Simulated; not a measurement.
# K3Cd2Os: a trial structure relaxed, part 4 of 4

Aim: relax a trial structure of K3Cd2Os and see where it ends.

DFT PBE, scalar-relativistic, plane waves, PAW. The steps go on from the part before.

## 6. Final relaxation

The end of the coarse run is made exact in the group found at a tolerance of 0.06 Å and reduced to its primitive cell.

input.yaml

```yaml
crystal:
  lattice:
    - [2.9379014962, 1.6961982197, 5.5618787151]
    - [-2.9379014962, 1.6961982197, 5.5618787151]
    - [0.0, -3.3923964394, 5.5618787151]
  atoms:
    - { symbol: K, position: [0.0, 0.0, 0.5] }
    - { symbol: K, position: [0.0, 0.5, 0.0] }
    - { symbol: K, position: [0.5, 0.0, 0.0] }
    - { symbol: Cd, position: [0.3575024895, 0.3575024895, 0.3575024895] }
    - { symbol: Cd, position: [0.6424975105, 0.6424975105, 0.6424975105] }
    - { symbol: Os, position: [0.0, 0.0, 0.0], spin: 0.43 }
basis:
  ecutwfc: 420
kpoints:
  mp_grid: { grid: [12, 12, 12] }
hamiltonian:
  xc: pbe
scf:
  occupations: { method: gaussian, width: 0.1 }
output:
  forces: true
  stress: true
  eigenvalues: true
  populations: true
magnetization:
  spin_polarized: true
relax:
  adjacent_minimum: "off"
  f_tol: 0.01
  max_steps: 80
  cell: { stress_tol: 0.05 }
```

Launch:

```console
dft run input.yaml --threads 1 --pin off --max-ram 2560MiB --backend cpu --events-out ev --progress --plain --runs-dir out
```

What it wrote:

```text
Warning: RAYON_NUM_THREADS=1 ignored (pool sized by the plan → 1); use --threads N
Engine: dft, x86_64-unknown-linux-gnu
Pseudopotentials: kind: paw
Pseudopotential: K, paw, valence charge 9, recommended cutoff 420 eV (normal), K.paw
Pseudopotential: Cd, paw, valence charge 20, recommended cutoff 420 eV (normal), Cd.paw
Pseudopotential: Os, paw, valence charge 16, recommended cutoff 420 eV (normal), Os.paw
Functional definition: PBE
  parameter kappa = 0.804
  parameter beta = 0.06672455060314922
  exchange = pbe_x(kappa = kappa, mu = beta*pi^2/3)
  correlation = pbe_c(beta = beta)
Crystal: 6 atoms, lattice volume = 166.298 Å³
Basis set: ecut = 420 eV, 3241 PW (Γ), exchange–correlation on 90×90×90 points (8 copies of the dense FFT grid, shifted against one another)
Bands: 51, of which v1, the nominal top of the filled ones, is band 42 counted from 1 (41 counted from 0)
Symmetry: 12 space group operations
Space group: R-3m (ITA 166), of the structure as read, at distance tolerance 5.5e-5 Å
Magnetic group: BNS 166.97 (UNI 1327), of the structure as read, at distance tolerance 5.5e-5 Å
k-points: 189 of 1728
Non-local potential: K, projectors of the file, l = 0: 3, l = 1: 2, l = 2: 2
Non-local potential: Cd, projectors of the file, l = 0: 3, l = 1: 2, l = 2: 2, l = 3: 1
Non-local potential: Os, projectors of the file, l = 0: 3, l = 1: 2, l = 2: 2, l = 3: 1
PAW form: soft (Blöchl's): semilocal exchange-correlation on the pseudo side does not see the compensation charge
PAW one-centre angular grid: K, 110 points (default); XC on 64 Gauss nodes
PAW one-centre angular grid: Cd, 590 points (default); XC on 64 Gauss nodes
PAW one-centre angular grid: Os, 590 points (default); XC on 64 Gauss nodes
Initial density: superposition of atomic densities (chi_scale 0.1, normalization cell, long waves kept (reshape's long-wave potential 0.00 eV rms))
Starting moments: Σ|m| = 0.43 μB on 1 of 6 sites
Initial wavefunctions: pseudopotential atomic-orbital guess
Functional: x = pbe(κ = 0.804, μ = 0.2195149727645171), c = pbe(β = 0.06672455060314922)
SCF iter   1: F=—  HF=-32503.635575 eV  |F-HF|=—  |Δ(HF+E_count)|=         —  Δρ=3.68e-2 (↑3.66e-2 ↓3.68e-2)  dr2=2.18e1  dr2_m=2.84e-3  M=0.529 μB ∫|m|=0.554 μB  β_m=0.30  ethr=3.10e-3  ⟨swp⟩=8.2  Hψ=78494  notcnv=0
Mixer restart at iter 1: flushing history
preconditioner: auto → Kerker (q_TF=auto, 2.430 Å⁻¹)  [metal: Δε(μ)=0.000 eV  Ē_g=11.003 eV  σ=0.100 eV  W_gap=0.00  n_scr=46 (ndim 8)  ℏωp=21.0 eV  f_vac=0.000  D(μ)=9.32/eV (n_scr^D=88)]
spin=Collinear: Kerker preconditioning applied to the charge; magnetization (m = ρ↑ − ρ↓) channel mixes plain (no charge-response kernel on spin).
SCF iter   2: F=—  HF=-32501.579042 eV  |F-HF|=—  |Δ(HF+E_count)|=    2.06e0  Δρ=2.02e-2 (↑1.92e-2 ↓2.02e-2)  dr2=6.93e0  dr2_m=1.89e-3  M=0.520 μB ∫|m|=0.546 μB  β_m=0.47  ethr=3.10e-3  ⟨swp⟩=2.9  Hψ=38694  notcnv=0  defer=845
SCF iter   3: F=—  HF=-32500.008016 eV  |F-HF|=—  |Δ(HF+E_count)|=    1.57e0  Δρ=6.38e-3 (↑6.38e-3 ↓6.30e-3)  dr2=6.21e-1  dr2_m=8.84e-4  M=0.475 μB ∫|m|=0.528 μB  β_m=0.74  ethr=3.10e-3  ⟨swp⟩=3.2  Hψ=37804  notcnv=0  defer=879
SCF iter   4: F=—  HF=-32500.784380 eV  |F-HF|=—  |Δ(HF+E_count)|=   7.76e-1  Δρ=2.49e-3 (↑2.47e-3 ↓2.49e-3)  dr2=1.33e-1  dr2_m=4.16e-5  M=0.428 μB ∫|m|=0.513 μB  β_m=0.87  ethr=7.48e-4  ⟨swp⟩=3.0  Hψ=38654  notcnv=0  defer=1026
SCF iter   5: F=—  HF=-32500.757870 eV  |F-HF|=—  |Δ(HF+E_count)|=         —  Δρ=2.08e-3 (↑1.57e-3 ↓2.08e-3)  dr2=7.51e-2  dr2_m=2.32e-4  M=0.397 μB ∫|m|=0.487 μB  β_m=0.87  ethr=1.60e-4  ⟨swp⟩=2.0  Hψ=33895  notcnv=0  defer=1026
Mixer restart at iter 5: flushing history
SCF iter   6: F=—  HF=-32500.735563 eV  |F-HF|=—  |Δ(HF+E_count)|=   2.23e-2  Δρ=1.13e-3 (↑1.13e-3 ↓1.08e-3)  dr2=1.70e-2  dr2_m=1.47e-5  M=0.402 μB ∫|m|=0.491 μB  β_m=0.83  ethr=9.04e-5  ⟨swp⟩=2.0  Hψ=31680  notcnv=0  defer=1064
SCF iter   7: F=—  HF=-32500.739774 eV  |F-HF|=—  |Δ(HF+E_count)|=   4.21e-3  Δρ=5.74e-4 (↑4.21e-4 ↓5.74e-4)  dr2=5.34e-3  dr2_m=3.84e-5  M=0.413 μB ∫|m|=0.503 μB  β_m=0.91  ethr=2.05e-5  ⟨swp⟩=2.0  Hψ=34604  notcnv=0  defer=1077
SCF iter   8: F=—  HF=-32500.739597 eV  |F-HF|=—  |Δ(HF+E_count)|=   1.78e-4  Δρ=3.36e-4 (↑2.73e-4 ↓3.36e-4)  dr2=8.04e-4  dr2_m=7.78e-5  M=0.434 μB ∫|m|=0.529 μB  β_m=0.96  ethr=6.44e-6  ⟨swp⟩=2.0  Hψ=22176  notcnv=0  defer=1084
SCF iter   9: F=—  HF=-32500.739403 eV  |F-HF|=—  |Δ(HF+E_count)|=   1.94e-4  Δρ=2.65e-4 (↑2.65e-4 ↓1.56e-4)  dr2=3.95e-4  dr2_m=1.56e-5  M=0.446 μB ∫|m|=0.549 μB  β_m=0.95  ethr=9.69e-7  ⟨swp⟩=2.0  Hψ=33858  notcnv=0  defer=1085
SCF iter  10: F=—  HF=-32500.739448 eV  |F-HF|=—  |Δ(HF+E_count)|=   4.54e-5  Δρ=1.67e-4 (↑1.67e-4 ↓6.32e-5)  dr2=7.31e-5  dr2_m=1.62e-5  M=0.455 μB ∫|m|=0.561 μB  β_m=0.97  ethr=4.76e-7  ⟨swp⟩=2.0  Hψ=25911  notcnv=0  defer=1085
SCF iter  11: F=—  HF=-32500.739448 eV  |F-HF|=—  |Δ(HF+E_count)|=   5.60e-8  Δρ=1.51e-4 (↑5.02e-5 ↓1.51e-4)  dr2=5.31e-5  dr2_m=1.44e-5  M=0.465 μB ∫|m|=0.576 μB  β_m=0.99  ethr=8.81e-8  ⟨swp⟩=2.9  Hψ=33994  notcnv=0  defer=1085
SCF iter  12: F=—  HF=-32500.739466 eV  |F-HF|=—  |Δ(HF+E_count)|=   1.76e-5  Δρ=5.89e-5 (↑2.23e-5 ↓5.89e-5)  dr2=2.06e-5  dr2_m=8.82e-7  M=0.480 μB ∫|m|=0.596 μB  β_m=0.99  ethr=6.40e-8  ⟨swp⟩=2.1  Hψ=33053  notcnv=0  defer=1085
SCF iter  13: F=—  HF=-32500.739469 eV  |F-HF|=—  |Δ(HF+E_count)|=   3.14e-6  Δρ=1.50e-5 (↑9.61e-6 ↓1.50e-5)  dr2=4.76e-7  dr2_m=1.77e-7  M=0.484 μB ∫|m|=0.602 μB  β_m=0.99  ethr=2.49e-8  ⟨swp⟩=2.0  Hψ=26942  notcnv=0  defer=1085
SCF iter  14: F=—  HF=-32500.739469 eV  |F-HF|=—  |Δ(HF+E_count)|=   2.62e-7  Δρ=5.36e-6 (↑5.36e-6 ↓3.20e-6)  dr2=2.63e-7  dr2_m=6.33e-9  M=0.486 μB ∫|m|=0.605 μB  β_m=1.00  ethr=5.74e-10  ⟨swp⟩=2.5  Hψ=35272  notcnv=0  defer=1085
SCF iter  15: F=—  HF=-32500.739469 eV  |F-HF|=—  |Δ(HF+E_count)|=   2.86e-8  Δρ=1.38e-6 (↑1.26e-6 ↓1.38e-6)  dr2=1.85e-8  dr2_m=3.90e-10  M=0.487 μB ∫|m|=0.606 μB  β_m=0.98  ethr=3.17e-10  ⟨swp⟩=2.0  Hψ=26936  notcnv=0  defer=1085
SCF iter  16: F=-32500.739469 eV  HF=-32500.739469 eV  |F-HF|=1.71e-8  |Δ(HF+E_count)|=   2.30e-9  Δρ=1.22e-6 (↑7.53e-7 ↓1.22e-6)  dr2=1.99e-8  dr2_m=1.20e-10  M=0.487 μB ∫|m|=0.606 μB  ethr=2.23e-11  ⟨swp⟩=9.4  Hψ=74769  notcnv=0
SCF 1 converged in 16 iterations: F = -32500.739469 eV  dr2 = 1.99e-8
relax step   1: F+E_penalty+E_count = -32500.73946938 eV  Δ(F+E_penalty+E_count) = +0.000e0 eV  max|allowed force component| = 1.226e-2 eV/Å  Δτ_max = 0.0000 Å  P = -0.025 GPa  Ω = 166.298 Å³  (16 SCF iters, dr2 threshold 1.00e-7 eV, accepted)
[... 19 lines left out ...]
relax step   2: F+E_penalty+E_count = -32500.73958434 eV  Δ(F+E_penalty+E_count) = -1.150e-4 eV  max|allowed force component| = 4.959e-3 eV/Å  Δτ_max = 0.0043 Å  P = -0.005 GPa  Ω = 166.177 Å³  energy of the carried Pulay correction = +1.770e-5 eV  (11 SCF iters, dr2 threshold 9.39e-9 eV, accepted)
[... 13 lines left out ...]
relax step   3: F+E_penalty+E_count = -32500.73956663 eV  Δ(F+E_penalty+E_count) = +1.771e-5 eV  max|allowed force component| = 4.961e-3 eV/Å  Δτ_max = 0.0000 Å  P = -0.005 GPa  Ω = 166.177 Å³  stress off target by 1.90e-2 GPa  SCF on the basis re-selected at this cell (its energy is not comparable with the rows above)  (7 SCF iters)
basis re-selected at this cell: Δ(F+E_penalty+E_count) = +1.771e-5 eV, ΔP = +0.000 GPa vs the last step (what re-selecting the basis moved, of the pressure what is left beyond the Pulay correction that the steps carried, after the strain that the cell walked since its last selection, with what the two solves' SCF thresholds leave and, on support functions, any second-order correction that the steps lacked; it is no measure of the basis error at this ecutwfc). This SCF's stress stands 1.90e-2 GPa from its target on what of the cell is left free (relax.cell.stress_tol is 5.00e-2 GPa) and its largest allowed force component is 4.96e-3 eV/Å (relax.f_tol is 1.00e-2 eV/Å): within both
SCF converged after 7 iterations
Magnetization: 0.4898 μB (41.7449 up, 41.2551 down)
Absolute magnetization: 0.6106 μB (∫|ρ↑−ρ↓|, with the PAW one-centre terms)
Spin contamination: 0.0242 ħ² per cell (⟨S²⟩ above its minimum at these occupations)
Per-site moments (μB) at R_I (Å): [(-0.00318087559774898, 1.2118507171673636), (-0.0031808755977493558, 1.2118507171673636), (-0.003180875597748979, 1.2118507171673636), (-0.004777838792000821, 1.409373909034455), (-0.004777838792000986, 1.409373909034455), (0.4906585462680285, 1.3430134985199718)]
Free energy (F): -32500.739567 eV
Harris-Foulkes:  -32500.739567 eV  (|F-HF|=2.55e-11)
Internal energy: -32500.716643 eV  (E = F + TS)
E sigma→0 (E₀):  -32500.728105 eV
Entropy (-TS):   -0.022924 eV (-3.821 meV/atom)
Fermi energy:    9.085921 eV
--- Per-component energies (eV) ---
  E_band       = -1512.953965
  E_kinetic    = 2338.027223
  E_local      = -10741.751475  (includes V_loc(G=0)·N_el)
  E_nonlocal   = 102.304888
  E_hartree    = 4690.987513
  E_xc         = -1022.818890
  E_vxc        = -1217.954931  (∫ρ·V_xc dr)
  E_paw        = -19522.864297  (= ΣΔE_a)
  E_vpaw       = -1375.554872  (= ΣTr[D̂ρ^β])
  E_aug_tail   = -0.000055  (compensation charges beyond the density's cutoff)
  E_ewald      = -8344.601548
  E_smearing   = -0.022924  (= −TS)
  E_closure    = -0.000000  (closes the sum)
  Σ components = -32500.739567   (vs F -32500.739567, Δ=0.00e0)
--- Forces (eV/Å), atoms counted from 1 ---
  atom   1  K     -0.00000000     0.00000000     0.00000000
  atom   2  K     -0.00000000    -0.00000000     0.00000000
  atom   3  K     -0.00000000     0.00000000     0.00000000
  atom   4  Cd     0.00000000     0.00000000     0.00496103
  atom   5  Cd    -0.00000000     0.00000000    -0.00496103
  atom   6  Os     0.00000000     0.00000000     0.00000000
  max |Σ_I F_I| component: 1.16e-18 eV/Å
--- Stress (GPa, compression-positive) ---
        0.001745       0.000000       0.000000
        0.000000       0.001745       0.000000
        0.000000       0.000000      -0.018992
  P = ⅓ Tr σ = -0.0052 GPa (-0.052 kbar)
--- Band table (eV; the first three rows and the last of 378) ---
  k-point 0 ↑: bands = ["-93.4365", "-93.4363", "-75.5302", "-54.5565", "-54.5565", "-54.4508", "-54.4508", "-54.4483", "-54.4483", "-35.1264", "-35.1264", "-34.7835", "-23.1412", "-22.7114", "-22.7114", "-7.9925", "-7.0040", "-7.0040", "-6.4414", "-6.0347", "-6.0347", "-5.7649", "-5.6347", "-5.6347", "0.5673", "0.6330", "0.6330", "0.6506", "0.6506", "0.6886", "0.8161", "0.8161", "0.8546", "0.8546", "3.5460", "7.4935", "7.6940", "7.6940", "8.3440", "8.3440", "8.7146", "8.8696", "9.8868", "10.4047", "11.2954", "11.2954", "11.3360", "11.3896", "11.3896", "12.6502", "12.6502"]
[... 3 lines left out ...]
--- Relaxed structure (2 steps of the walk, 2 accepted, 1 SCFs on fresh bases) ---
  F+E_penalty+E_count = -32500.73956663 eV   max|allowed force component| = 4.961e-3 eV/Å   (the final SCF, on the basis selected at the relaxed cell)
  cell:  # Å, volume = 166.1769 Å³
    - [2.9378199204057296, 1.6961511218768928, 5.558144239113881]
    - [-2.9378199204057296, 1.6961511218768928, 5.558144239113881]
    - [7.425600306605723e-35, -3.3923022437537864, 5.558144239113881]
  atoms:
    - { symbol: K, position: [0.0, 0.0, 0.5] }
    - { symbol: K, position: [0.0, 0.5, -2.7755575615628914e-17] }
    - { symbol: K, position: [0.5, 0.0, -2.7755575615628914e-17] }
    - { symbol: Cd, position: [0.35775886442954363, 0.35775886442954363, 0.35775886442954363] }
    - { symbol: Cd, position: [0.6422411355704564, 0.6422411355704564, 0.6422411355704565] }
    - { symbol: Os, position: [-8.663756563183456e-21, -8.663756563183456e-21, -8.663756563183448e-21] }
--- Löwdin populations: 6 sites ---
  site symbol       q [e]    m [muB]
     0      K      8.6175    -0.0063
     1      K      8.6175    -0.0063
     2      K      8.6175    -0.0063
     3     Cd     19.4188     0.0035
     4     Cd     19.4188     0.0035
     5     Os     17.0770     0.5318
  spilling = 0.014854 (of n_electrons = 83.000000)
```

Wall time 6.1 min (1 thread of Intel Xeon Platinum 8488C (Sapphire Rapids), shared host); peak memory 2.1 GiB.

Relaxation path:

```csv
step,E - E(step 1) (eV/cell),largest force component (eV/Å),pressure (GPa),volume (Å³)
1,0.0000,0.0123,-0.03,166.30
2,-0.0001,0.0050,-0.01,166.18
3,-0.0001,0.0050,-0.01,166.18
```

Step 1 is the start. Step 3 repeats the geometry before it on a plane-wave basis chosen anew for that cell, so its energy need not be comparable with the rows above.

Lengths and angles in the start's conventional setting:

|  | before | after | change |
| --- | --- | --- | --- |
| a (Å) | 5.876 | 5.876 | 0.0 % |
| b (Å) | 5.876 | 5.876 | 0.0 % |
| c (Å) | 16.686 | 16.674 | -0.1 % |
| volume (Å³/atom) | 27.72 | 27.70 | -0.1 % |
| shortest distance (Å) | 2.938 | 2.938 | 0.0 % |
| space group (0.01 Å) | R-3m | R-3m | same |

The run keeps the 12 symmetry operations of the start, so it could not have lowered the symmetry.

Site by site:

```tsv
atom	moment in the atom's sphere (μB)	Löwdin electrons
K1	0.00	8.62
K2	0.00	8.62
K3	0.00	8.62
Cd4	0.00	19.42
Cd5	0.00	19.42
Os6	0.49	17.08
```

The Löwdin counts miss 1.23 of the 83 electrons, which the atomic orbitals do not span, so they are no charges.

## 7. Results

The summary covers parts 1 to 4. Changes of volume or cell count from the first structure of part 1.

| quantity | value |
| --- | --- |
| symmetry at the end (tolerance 0.05 Å) | space group R-3m (No. 166) |
| conventional cell | a = 5.876 Å, b = 5.876 Å, c = 16.674 Å, α = 90.00°, β = 90.00°, γ = 120.00° |
| volume | 27.70 Å³/atom |
| energy over the elements | +1.01 eV/atom |
| gap on the mesh | none (metal) |
| total moment | 0.49 μB/cell |

**Reading.** The space group R-3m (No. 166) is kept, and the volume per atom grows by 7.9 % from the first guess. With a positive formation energy it can't be a ground state. No finished test with a distortion of lower symmetry is shown, so the end may be a saddle point. Spin-orbit coupling is left out for Os. Other magnetic orders were not searched.
